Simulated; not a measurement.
# CH2ClNOSi: one molecule under many settings, part 2 of 2

Gaussian basis; the settings change from run to run. The steps go on from the part before.

**7. r2SCAN0/def2-SVP**

This run has unrestricted orbitals, D4 dispersion.

in.yaml

```yaml
crystal:
  periodic: [false, false, false]
  atoms:
    - {symbol: O, position_ang: [0.214688, -0.874143, -2.858179]}
    - {symbol: C, position_ang: [-0.022786, -0.631853, -1.747643]}
    - {symbol: N, position_ang: [-0.309384, -0.408624, -0.607363]}
    - {symbol: Si, position_ang: [-0.123930, 0.241148, 0.951689]}
    - {symbol: Cl, position_ang: [1.598743, 1.338694, 1.065283]}
    - {symbol: H, position_ang: [-1.263748, 1.134981, 1.230811]}
    - {symbol: H, position_ang: [-0.032383, -0.868204, 1.919703]}
basis:
  gaussian: {orbitals: def2-SVP}
magnetization: {spin_polarized: true, initial_magnetization: 0}
hamiltonian: {xc: {name: r2SCAN0}, dispersion: d4}
output: {forces: true}
```

Command:

```
dft run in.yaml --threads 2 --pin off --events-out ev --progress --plain --max-ram 32768MiB --backend cpu
```

The program printed:

```text
Functional definition: r2SCAN0
  name "r2SCAN0"
  cite "Bursch, Neugebauer, Ehlert & Grimme, J. Chem. Phys. 156, 134105 (2022) doi:10.1063/5.0086040"
  cite "Furness, Kaplan, Ning, Perdew & Sun, J. Phys. Chem. Lett. 11, 8208 (2020) doi:10.1021/acs.jpclett.0c02405"
  cite "Furness, Kaplan, Ning, Perdew & Sun, J. Phys. Chem. Lett. 11, 9248 (2020) doi:10.1021/acs.jpclett.0c03077"
  parent r2scan
  parameter a = 0.25
  parameter k0 = 0.174
  parameter k1 = 0.065
  parameter a1 = 4.9479
  exchange = (1 - a)*r2scan_x(k0 = k0, k1 = k1, a1 = a1) + a*exact_x
  correlation = r2scan_c
842 factors; integrals over basis functions are off by at most 1.2e-3 eV
mean field evaluation 1: about -24990.7868 eV, gradient 3.1e1 eV
mean field evaluation 2: about -24988.9454 eV, gradient 3.8e1 eV
mean field evaluation 4: about -24994.2656 eV, gradient 1.0e0 eV
mean field evaluation 8: about -24994.4165 eV, gradient 2.8e-1 eV
mean field evaluation 16: about -24994.4169 eV, gradient 9.1e-6 eV
mean field -24994.41689213 eV, -918.5278789616 hartree, gradient 9.2e-6 eV, S^2 0.000000; 0 other end points of the search recorded, 0 dependent functions left out
the calculation of the forces begins
reference -24994.41689852 eV, -918.5278791964 hartree; 27, 27 occupied and 61, 61 virtual orbitals, 842 factors
Total energy: -24994.46591237 eV, -918.5296804222 hartree
Atom 0 at     0.214688    -0.874143    -2.858179 Å, force    -0.049054     0.061721     0.262582 eV/Å
Atom 1 at    -0.022786    -0.631853    -1.747643 Å, force     0.016447    -0.149668    -0.460550 eV/Å
Atom 2 at    -0.309384    -0.408624    -0.607363 Å, force     0.071361    -0.013556    -0.163788 eV/Å
Atom 3 at    -0.123930     0.241148     0.951689 Å, force    -0.215609    -0.013761     0.342102 eV/Å
Atom 4 at     1.598743     1.338694     1.065283 Å, force     0.207350     0.123643    -0.012033 eV/Å
Atom 5 at    -1.263748     1.134981     1.230811 Å, force    -0.011781    -0.009162     0.017454 eV/Å
Atom 6 at    -0.032383    -0.868204     1.919703 Å, force    -0.018714     0.000783     0.014233 eV/Å
Dipole moment:    -0.203109    -0.022263     0.296972 e Å
```

Run time: 6.5 s. Hardware: 2 threads, shared host.

Largest force 0.485 eV/Å, dipole 1.73 D, ⟨S²⟩ 0.000.

**8. HF/def2-TZVPP**

Set apart from the defaults: charge +1, multiplicity 2.

in.yaml: that of step 7 with these lines changed.

```diff
@@ -11,5 +11,5 @@
 basis:
-  gaussian: {orbitals: def2-SVP}
-magnetization: {spin_polarized: true, initial_magnetization: 0}
-hamiltonian: {xc: {name: r2SCAN0}, dispersion: d4}
-output: {forces: true}
+  gaussian: {orbitals: def2-TZVPP}
+total_charge: 1
+magnetization: {spin_polarized: true, initial_magnetization: 1}
+hamiltonian: {xc: {name: HF}}
```

The command is unchanged.

The program printed:

```text
Functional definition: HF
  name "HF"
  cite "Fock, Z. Phys. 61, 126 (1930) doi:10.1007/BF01340294"
  parent pbe
  exchange = exact_x
  correlation = 0
1413 factors; their error is unknown
mean field evaluation 1: about -24934.8922 eV, gradient 3.6e1 eV
mean field evaluation 2: about -24938.3259 eV, gradient 2.4e1 eV
mean field evaluation 4: about -24940.4141 eV, gradient 2.2e0 eV
mean field evaluation 8: about -24940.4726 eV, gradient 8.9e-1 eV
mean field evaluation 16: about -24941.6026 eV, gradient 8.5e-2 eV
mean field evaluation 32: about -24941.8918 eV, gradient 5.3e-1 eV
mean field evaluation 64: about -24941.8293 eV, gradient 6.5e-1 eV
mean field evaluation 96: about -24941.1637 eV, gradient 1.9e-5 eV
mean field evaluation 128: about -24936.1594 eV, gradient 1.6e1 eV
mean field evaluation 160: about -24940.8025 eV, gradient 5.2e-1 eV
mean field evaluation 192: about -24930.1355 eV, gradient 8.6e0 eV
mean field -24941.94797618 eV, -916.5996818650 hartree, gradient 6.4e-6 eV, S^2 0.912915; 4 other end points of the search recorded, 0 dependent functions left out
reference -24941.94797618 eV, -916.5996818650 hartree; 27, 26 occupied and 178, 179 virtual orbitals, 1413 factors
Total energy: -24941.94797618 eV, -916.5996818650 hartree
```

Wall time 59 s (2 threads, shared host); peak memory 0.92 GiB.

⟨S²⟩ 0.913. The spin excess of 0.16 shows a contaminated determinant.

**9. BHLYP/def2-mTZVPP**

This run has unrestricted orbitals, the search for lower states set to light.

in.yaml: that of step 8 with these lines changed.

```diff
@@ -11,5 +11,6 @@
 basis:
-  gaussian: {orbitals: def2-TZVPP}
-total_charge: 1
-magnetization: {spin_polarized: true, initial_magnetization: 1}
-hamiltonian: {xc: {name: HF}}
+  gaussian: {orbitals: def2-mTZVPP}
+magnetization: {spin_polarized: true, initial_magnetization: 0}
+hamiltonian: {xc: {name: BHLYP}}
+scf: {lower_state_search: light}
+output: {forces: true}
```

Same command.

The program printed:

```text
Functional definition: BHLYP
  name "BHLYP"
  cite "Becke, J. Chem. Phys. 98, 1372 (1993) doi:10.1063/1.464304"
  cite "Becke, Phys. Rev. A 38, 3098 (1988) doi:10.1103/PhysRevA.38.3098"
  cite "Lee, Yang & Parr, Phys. Rev. B 37, 785 (1988) doi:10.1103/PhysRevB.37.785"
  parameter a = 0.5
  exchange = (1 - a)*b88_x + a*exact_x
  correlation = lyp_c
1195 factors; integrals over basis functions are off by at most 1.0e-3 eV
mean field evaluation 1: about -25004.8741 eV, gradient 3.5e1 eV
mean field evaluation 2: about -25004.5401 eV, gradient 3.6e1 eV
mean field evaluation 4: about -25008.7932 eV, gradient 1.1e0 eV
mean field evaluation 8: about -25008.8004 eV, gradient 3.0e-2 eV
mean field evaluation 16: about -25008.8004 eV, gradient 3.3e-5 eV
mean field -25008.80039875 eV, -919.0564630802 hartree, gradient 3.3e-5 eV, S^2 0.000000; 0 other end points of the search recorded, 0 dependent functions left out
the calculation of the forces begins
reference -25008.80057531 eV, -919.0564695688 hartree; 27, 27 occupied and 104, 104 virtual orbitals, 1195 factors
Total energy: -25008.80057531 eV, -919.0564695688 hartree
Atom 0 at     0.214688    -0.874143    -2.858179 Å, force    -0.213626     0.219056     1.001692 eV/Å
Atom 1 at    -0.022786    -0.631853    -1.747643 Å, force    -0.030882    -0.005950     0.035929 eV/Å
Atom 2 at    -0.309384    -0.408624    -0.607363 Å, force     0.237449    -0.206901    -1.007835 eV/Å
Atom 3 at    -0.123930     0.241148     0.951689 Å, force    -0.395635    -0.166393     0.225327 eV/Å
Atom 4 at     1.598743     1.338694     1.065283 Å, force     0.167361     0.107706     0.012872 eV/Å
Atom 5 at    -1.263748     1.134981     1.230811 Å, force     0.247221    -0.183929    -0.061870 eV/Å
Atom 6 at    -0.032383    -0.868204     1.919703 Å, force    -0.011887     0.236411    -0.206115 eV/Å
Dipole moment:    -0.222135    -0.017220     0.344674 e Å
```

Wall time 5.5 s (2 threads, shared host).

Largest force 1.056 eV/Å, dipole 1.97 D, ⟨S²⟩ 0.000.

**10. wB97/cc-pVDZ**

Set apart from the defaults: charge -1, multiplicity 2, density fitting with def2-universal-jkfit.

in.yaml: that of step 9 with these lines changed.

```diff
@@ -11,6 +11,6 @@
 basis:
-  gaussian: {orbitals: def2-mTZVPP}
-magnetization: {spin_polarized: true, initial_magnetization: 0}
-hamiltonian: {xc: {name: BHLYP}}
-scf: {lower_state_search: light}
+  gaussian: {orbitals: cc-pVDZ, fitting: {mean_field: def2-universal-jkfit}}
+total_charge: -1
+magnetization: {spin_polarized: true, initial_magnetization: 1}
+hamiltonian: {xc: {name: wB97}}
 output: {forces: true}
```

Launched as before.

The program printed:

```text
Functional definition: wB97
  name "wB97"
  cite "Chai & Head-Gordon, J. Chem. Phys. 128, 084106 (2008) doi:10.1063/1.2834918"
  cite "Becke, J. Chem. Phys. 107, 8554 (1997) doi:10.1063/1.475007"
  parameter omega = 0.4/bohr
  parameter cx1 = 1.13116
  parameter cx2 = -2.74915
  parameter cx3 = 12.0900
  parameter cx4 = -5.71642
  parameter css1 = -2.55352
  parameter css2 = 11.8926
  parameter css3 = -26.9452
  parameter css4 = 17.0927
  parameter cos1 = 3.99051
  parameter cos2 = -17.0066
  parameter cos3 = 1.07292
  parameter cos4 = 8.88211
  # The coefficients of nought are those of the uniform gas.
  exchange = spin_sum(e_x_unif_sr(omega)*poly(b97_u_x, 1, cx1, cx2, cx3, cx4)) + exact_x_lr(omega)
  correlation = spin_sum(e_c_pw_same_spin*poly(b97_u_same, 1, css1, css2, css3, css4))
      + integral(e_c_pw_opposite_spin*poly(b97_u_opposite, 1, cos1, cos2, cos3, cos4))
521 factors; integrals over basis functions are off by at most 3.3e-1 eV
521 factors; integrals over basis functions are off by at most 3.1e-6 eV
mean field evaluation 1: about -25003.9193 eV, gradient 2.1e1 eV
mean field evaluation 2: about -25004.6088 eV, gradient 1.9e1 eV
mean field evaluation 4: about -25005.8664 eV, gradient 8.3e-1 eV
mean field evaluation 8: about -25005.8947 eV, gradient 2.3e-1 eV
mean field evaluation 16: about -25005.9066 eV, gradient 7.2e-3 eV
mean field evaluation 32: about -25005.8942 eV, gradient 1.0e0 eV
mean field -25005.90659292 eV, -918.9501176776 hartree, gradient 4.2e-5 eV, S^2 0.762954; 4 other end points of the search recorded, 0 dependent functions left out
the calculation of the forces begins
reference -25005.90658702 eV, -918.9501174606 hartree; 28, 27 occupied and 60, 61 virtual orbitals, 521 factors
Total energy: -25005.90658702 eV, -918.9501174606 hartree
Atom 0 at     0.214688    -0.874143    -2.858179 Å, force     0.937029    -1.062189    -4.685375 eV/Å
Atom 1 at    -0.022786    -0.631853    -1.747643 Å, force    -0.603022     0.676085     2.990839 eV/Å
Atom 2 at    -0.309384    -0.408624    -0.607363 Å, force    -0.703083    -0.285592     0.406812 eV/Å
Atom 3 at    -0.123930     0.241148     0.951689 Å, force    -3.313232    -1.966793     0.180491 eV/Å
Atom 4 at     1.598743     1.338694     1.065283 Å, force     3.803905     2.556415     0.645793 eV/Å
Atom 5 at    -1.263748     1.134981     1.230811 Å, force    -0.241147     0.331353     0.130567 eV/Å
Atom 6 at    -0.032383    -0.868204     1.919703 Å, force     0.119550    -0.249278     0.330872 eV/Å
Dipole moment:     0.104748     0.083650     0.056959 e Å
```

Wall time 12 s (2 threads, shared host).

Largest force 4.895 eV/Å, ⟨S²⟩ 0.763.

**11. The runs in one table**

```csv
level,charge,multiplicity,geometry,functions,energy (eV),time
CCSD/def2-SVPD,0,1,relaxed,130,-24961.075,35 s
B97/ANO-RCC-VTZP,0,1,shaken,186,-25061.656,13 s
BHLYP/def2-mTZVPP,0,1,shaken,131,-24995.224,15 s
PBE-QIDH/aug-cc-pVDZ,0,1,shaken,141,-24989.639,5.5 s
r2SCAN50/STO-3G,0,1,relaxed,35,-24716.915,1.9 s
r2SCAN0/def2-SVP,0,1,relaxed,88,-24994.466,6.5 s
HF/def2-TZVPP,1,2,relaxed,205,-24941.948,59 s
BHLYP/def2-mTZVPP,0,1,relaxed,131,-25008.801,5.5 s
wB97/cc-pVDZ,-1,2,relaxed,88,-25005.907,12 s
```

**12. Summary of results**

The summary covers parts 1 to 2.

| quantity | value |
| --- | --- |
| runs | 9 |
| quickest | r2SCAN50/STO-3G, 1.9 s |
| slowest | HF/def2-TZVPP, 59 s |
| spread of total energies, same state and geometry | 291.9 eV |
| dipole, same state and geometry | 1.73 to 1.97 D |

**Reading.** Run time spans a factor of 31, from r2SCAN50/STO-3G to HF/def2-TZVPP. The jobs differ in tasks and options as well as level. Total energies at one charge and spin differ by 292 eV between levels, so only differences within one level mean anything. At the PBE0-D4/def2-TZVP geometry and in the same state, runs without warnings or point charges leave forces up to 1.06 eV/Å (BHLYP/def2-mTZVPP), against 104.9 eV/Å where the atoms were moved.
